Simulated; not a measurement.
The system is TePb2S.

```
Pb Te S
1.0
     2.22198    1.28286    7.25989
    -2.22198    1.28286    7.25989
     0.00000   -2.56572    7.25989
Pb Te S
2 1 1
Direct
  0.25829 0.25829 0.25829
  0.74171 0.74171 0.74171
  0.50000 0.50000 0.50000
  0.00000 0.00000 0.00000
```

The cell comes from a database or a generator and needn't be the stable form of this composition.

Base run:

```yaml
Program: an electronic-structure code
Functional: LDA
Potentials_or_basis: built-in PAW
Cutoff: 420 eV
Density_cutoff: 1680 eV
k_mesh: 7 × 7 × 7
Occupations: fermi-dirac, width 0.05 eV
Spin: no spin polarisation
```

Its results: band gap on the k mesh 0.64 eV, direct; pressure -4.0 GPa; largest force 0.033 eV/Å.

Task: After a change of settings the same cell gave: band gap on the k mesh 1.04 eV, direct; pressure -0.8 GPa; largest force 0.020 eV/Å. Which change was it?
A. functional from LDA to r2SCAN; cutoff from 420 eV to 500 eV; density cutoff from 1680 eV to 2000 eV
B. functional from LDA to PBEsol
C. k mesh from 7 × 7 × 7 to 6 × 6 × 6; occupations from fermi-dirac, width 0.05 eV to fixed; potential files from those of the base run to others of the same set

Result: A.

r2SCAN gives the wider gap, since meta-GGAs in the generalised Kohn-Sham scheme recover part of the derivative discontinuity.

Caveats: the k mesh misses the band edges, so the gap on the mesh is wider than the one along the path; spin-orbit coupling is left out, which as a rule narrows the gap of such compounds by several tenths of an eV; the PAW data sets come from PBE, with cores solved anew for the run's functional, which leaves a small shift of forces and pressure.

Not every run made on this cell is shown here.

Cost: 6 timed runs behind this (inputs of 4 atoms) took 3 s to 4.3 min of wall time each (median 26 s), on 1 to 2 threads of various AMD EPYC, Arm Neoverse and Intel Xeon processors, plus one NVIDIA H100 GPU for one of the runs. Of these: PBEsol band structure, 6.3 s on 2 threads; LDA band structure (2 runs), 3 to 23 s each on 1 to 2 threads; r2SCAN band structure, 30 s on 2 threads; PBEsol band structure with spin-orbit coupling, 35 s on 2 threads. This isn't a like-for-like benchmark. The hosts were shared, and the program was a development build.
